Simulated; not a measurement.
# CH₈ClGeNSi: trial inputs and their diagnosis

Aim: try 3 inputs for CH₈ClGeNSi as typed, read how each ends, and find what has to change.

The runs use an electronic-structure code, Gaussian basis; the settings change from run to run.

### 1 The geometry

An earlier PBE0-D4 in a triple-zeta def2 set relaxation fixed the geometry.

13 atoms, charge 0, spin multiplicity 1.

Atoms are counted from 1 here; the program's logs count them from 0.

Bond lengths: C1–N2 1.458 Å, C1–H6 1.095 Å, C1–H7 1.096 Å, C1–H8 1.094 Å, N2–Ge3 1.850 Å, N2–Si4 1.699 Å, Ge3–H9 1.539 Å, Ge3–H10 1.532 Å, Ge3–H11 1.540 Å, Si4–Cl5 2.073 Å, Si4–H12 1.481 Å, Si4–H13 1.479 Å. Angles: N2–C1–H6 110.8°, N2–C1–H7 112.5°, N2–C1–H8 110.5°, H6–C1–H7 108.0°, H6–C1–H8 107.2°, H7–C1–H8 107.6°, C1–N2–Ge3 115.4°, C1–N2–Si4 119.4°, Ge3–N2–Si4 123.2°, N2–Ge3–H9 107.3°, N2–Ge3–H10 107.6°, N2–Ge3–H11 109.8°, H9–Ge3–H10 111.8°, H9–Ge3–H11 109.2°, H10–Ge3–H11 111.1°, N2–Si4–Cl5 113.7°, N2–Si4–H12 109.5°, N2–Si4–H13 109.0° and more.

As a file:

```mol
CH8ClGeNSi
  3D, bonds by distance, orders not assigned

 13 12  0  0  0  0  0  0  0  0999 V2000
   -1.3939   -0.5419    0.3441 C   0  0
   -0.0841    0.0785    0.1807 N   0  0
    1.3626   -1.0298    0.4963 Ge  0  0
    0.0416    1.5603   -0.6420 Si  0  0
   -0.1726    1.3920   -2.6969 Cl  0  0
   -1.4697   -1.0409    1.3158 H   0  0
   -1.6082   -1.2827   -0.4352 H   0  0
   -2.1833    0.2145    0.3063 H   0  0
    1.2425   -1.5363    1.9444 H   0  0
    2.6353   -0.2024    0.2875 H   0  0
    1.3188   -2.2322   -0.4655 H   0  0
   -1.0553    2.4582   -0.2119 H   0  0
    1.3868    2.1280   -0.4088 H   0  0
  1  2  8  0
  2  3  8  0
  2  4  8  0
  4  5  8  0
  1  6  8  0
  1  7  8  0
  1  8  8  0
  3  9  8  0
  3 10  8  0
  3 11  8  0
  4 12  8  0
  4 13  8  0
M  END
```

### 2 Try 1

The input, in.yaml:

```yaml
crystal:
  periodic: [true, true, true]
  atoms:
    - {symbol: C, position_ang: [-1.393875, -0.541891, 0.344061]}
    - {symbol: N, position_ang: [-0.084148, 0.078495, 0.180659]}
    - {symbol: Ge, position_ang: [1.362571, -1.029753, 0.496252]}
    - {symbol: Si, position_ang: [0.041647, 1.560292, -0.641971]}
    - {symbol: Cl, position_ang: [-0.172568, 1.392009, -2.696938]}
    - {symbol: H, position_ang: [-1.469736, -1.040911, 1.315812]}
    - {symbol: H, position_ang: [-1.608163, -1.282739, -0.435204]}
    - {symbol: H, position_ang: [-2.183308, 0.214491, 0.306344]}
    - {symbol: H, position_ang: [1.242488, -1.536348, 1.944400]}
    - {symbol: H, position_ang: [2.635346, -0.202380, 0.287548]}
    - {symbol: H, position_ang: [1.318772, -2.232226, -0.465533]}
    - {symbol: H, position_ang: [-1.055318, 2.458228, -0.211861]}
    - {symbol: H, position_ang: [1.386790, 2.128030, -0.408766]}
basis:
  gaussian: {orbitals: def2-mTZVP, final_grid: {core_spheres: 20, valence_spheres: 16, degree: 47}}
hamiltonian: {xc: {name: r2SCANh}, dispersion: d3bjatm}
output: {forces: true}
```

On the command line:

```bash
$ dft run in.yaml --threads 4 --pin off --events-out ev --progress --plain --max-ram 11315MiB
```

The program printed:

```text
Error: YAML parse error: error: line 2 column 3: crystal: missing field `lattice` (a structure is typed as `lattice` and `atoms`, a molecule's as `atoms` in Å alone, or read from a run's directory, `checkpoint`)
 --> <input>:2:3
  |
1 | crystal:
2 |   periodic: [true, true, true]
  |   ^ crystal: missing field `lattice` (a structure is typed as `lattice` and `atoms`, a molecule's as `atoms` in Å alone, or read from a run's directory, `checkpoint`)
3 |   atoms:
4 |     - {symbol: C, position_ang: [-1.393875, -0.541891, 0.344061]}
  |
```

It took 0.05 s on 4 threads of Arm Neoverse V2, shared host.

**Diagnosis.** The program refused the input. The molecule is marked periodic without a cell. Fix: set periodic to false, or give a lattice.

### 3 Try 2

The input, in.yaml:

```yaml
crystal:
  periodic: [false, false, false]
  atoms:
    - {symbol: C, position_ang: [-1.338120, -0.520215, 0.330298]}
    - {symbol: N, position_ang: [-0.080782, 0.075356, 0.173432]}
    - {symbol: Ge, position_ang: [1.308068, -0.988563, 0.476402]}
    - {symbol: Si, position_ang: [0.039981, 1.497880, -0.616292]}
    - {symbol: Cl, position_ang: [-0.165666, 1.336329, -2.589061]}
    - {symbol: H, position_ang: [-1.410946, -0.999275, 1.263179]}
    - {symbol: H, position_ang: [-1.543836, -1.231429, -0.417796]}
    - {symbol: H, position_ang: [-2.095975, 0.205911, 0.294090]}
    - {symbol: H, position_ang: [1.192789, -1.474894, 1.866624]}
    - {symbol: H, position_ang: [2.529933, -0.194285, 0.276046]}
    - {symbol: H, position_ang: [1.266021, -2.142937, -0.446911]}
    - {symbol: H, position_ang: [-1.013105, 2.359899, -0.203387]}
    - {symbol: H, position_ang: [1.331318, 2.042909, -0.392416]}
basis:
  gaussian: {orbitals: def2-mTZVPP, final_grid: {core_spheres: 1, valence_spheres: 1, degree: 1}}
hamiltonian: {xc: {name: r2SCAN}}
```

Same command.

The program printed (excerpt; [...] marks lines left out):

```text
Functional definition: r2SCAN
  name "r2SCAN"
  cite "Furness, Kaplan, Ning, Perdew & Sun, J. Phys. Chem. Lett. 11, 8208 (2020) doi:10.1021/acs.jpclett.0c02405"
  cite "Furness, Kaplan, Ning, Perdew & Sun, J. Phys. Chem. Lett. 11, 9248 (2020) doi:10.1021/acs.jpclett.0c03077"
  parent r2scan
[...]
1651 factors; their error is unknown
[...]
a density is far from that of the atoms, so the factors are made again for it
2080 factors; integrals over basis functions are off by at most 5.7e-4 eV
[...]
mean field -79870.53370593 eV, -2935.1879755006 hartree, gradient 8.9e-6 eV, S^2 0.000000; 0 other end points of the search recorded, 0 dependent functions left out
reference -79870.53373245 eV, -2935.1879764754 hartree; 42, 42 occupied and 131, 131 virtual orbitals, 2080 factors
Total energy: -79870.53373245 eV, -2935.1879764754 hartree
```

Wall time 53 s (4 threads of Arm Neoverse V2, shared host).

What is wrong: It ended without an error, which proves nothing about the input. The integration grid is far too coarse. Its coordinates are also moved off the relaxed structure (shortest distance 1.05 Å, against 1.09 Å), and have to be restored too. Its energy carries the error of the grid. To mend it, drop final_grid and take the default grid.

### 4 Try 3

The input, in.yaml:

```yaml
crystal:
  periodic: [false, false, false]
  atoms:
    - {symbol: C, position_ang: [-2.634043, -1.024025, 0.650181]}
    - {symbol: N, position_ang: [-0.159017, 0.148335, 0.341396]}
    - {symbol: Ge, position_ang: [2.574887, -1.945951, 0.937781]}
    - {symbol: Si, position_ang: [0.078702, 2.948526, -1.213150]}
    - {symbol: Cl, position_ang: [-0.326107, 2.630517, -5.096477]}
    - {symbol: H, position_ang: [-2.777399, -1.967038, 2.486525]}
    - {symbol: H, position_ang: [-3.038988, -2.424026, -0.822416]}
    - {symbol: H, position_ang: [-4.125855, 0.405329, 0.578907]}
    - {symbol: H, position_ang: [2.347963, -2.903278, 3.674385]}
    - {symbol: H, position_ang: [4.980085, -0.382443, 0.543387]}
    - {symbol: H, position_ang: [2.492118, -4.218298, -0.879729]}
    - {symbol: H, position_ang: [-1.994263, 4.645379, -0.400359]}
    - {symbol: H, position_ang: [2.620653, 4.021396, -0.772457]}
basis:
  gaussian: {orbitals: cc-pVTZ-DK, final_grid: {core_spheres: 20, valence_spheres: 16, degree: 47}}
magnetization: {spin_polarized: true, initial_magnetization: 0}
hamiltonian: {xc: {name: HSE06}, dispersion: d3bjatm}
```

Same command.

The program printed:

```text
Functional definition: HSE06
  name "HSE06"
  cite "Heyd, Scuseria & Ernzerhof, J. Chem. Phys. 118, 8207 (2003) doi:10.1063/1.1564060"
  cite "Krukau, Vydrov, Izmaylov & Scuseria, J. Chem. Phys. 125, 224106 (2006) doi:10.1063/1.2404663"
  cite "Heyd & Scuseria, J. Chem. Phys. 120, 7274 (2004) doi:10.1063/1.1668634"
  cite "Ernzerhof & Perdew, J. Chem. Phys. 109, 3313 (1998) doi:10.1063/1.476928"
  cite "Perdew, Burke & Ernzerhof, Phys. Rev. Lett. 77, 3865 (1996) doi:10.1103/PhysRevLett.77.3865"
  parent pbe
  parameter a = 0.25
  parameter omega = 0.11/bohr
  # The whole range is PBE's own exchange, as in plane waves. The composition of these papers is wPBEh.
  exchange = pbe_x - a*pbe_x_sr(omega) + a*exact_x_sr(omega)
  correlation = pbe_c
1841 factors; their error is unknown
161 factors; integrals over basis functions are off by at most 2.3e-6 eV
mean field evaluation 1: about -80133.5192 eV, gradient 7.0e1 eV
mean field evaluation 2: about -79670.0580 eV, gradient 1.2e2 eV
mean field evaluation 4: about -80049.7923 eV, gradient 8.8e1 eV
mean field evaluation 8: about -80166.5267 eV, gradient 2.9e0 eV
mean field evaluation 16: about -80170.0381 eV, gradient 6.2e0 eV
mean field evaluation 32: about -80172.9366 eV, gradient 5.1e-6 eV
mean field evaluation 64: about -80168.7979 eV, gradient 8.0e0 eV
mean field evaluation 96: about -80167.6915 eV, gradient 1.2e1 eV
Error: SIGTERM received: run cancelled behind 115 evaluations of the mean field
```

It took 91 s on 4 threads of Arm Neoverse V2, shared host.

**Diagnosis.** The run hit its time limit. The coordinates are in bohr but typed as ångström. The shortest distance is 2.07 Å (C1–H8), against 1.09 Å in the relaxed molecule. Cure: take the coordinates from the file in ångström.

### 5 How the tries ended

```csv
try,level,ended,cause,time
1,r2SCANh/def2-mTZVP,refused,the molecule is marked periodic without a cell,0.05 s
2,r2SCAN/def2-mTZVPP,converged,the integration grid is far too coarse,53 s
3,HSE06/cc-pVTZ-DK,timeout,the coordinates are in bohr but typed as ångström,91 s
```

1 refused, 1 converged, 1 timeout. A refusal costs next to no computing time. The dangerous case is the input that converges on a wrong geometry, charge, spin, basis or grid: often only a look at the input shows it.
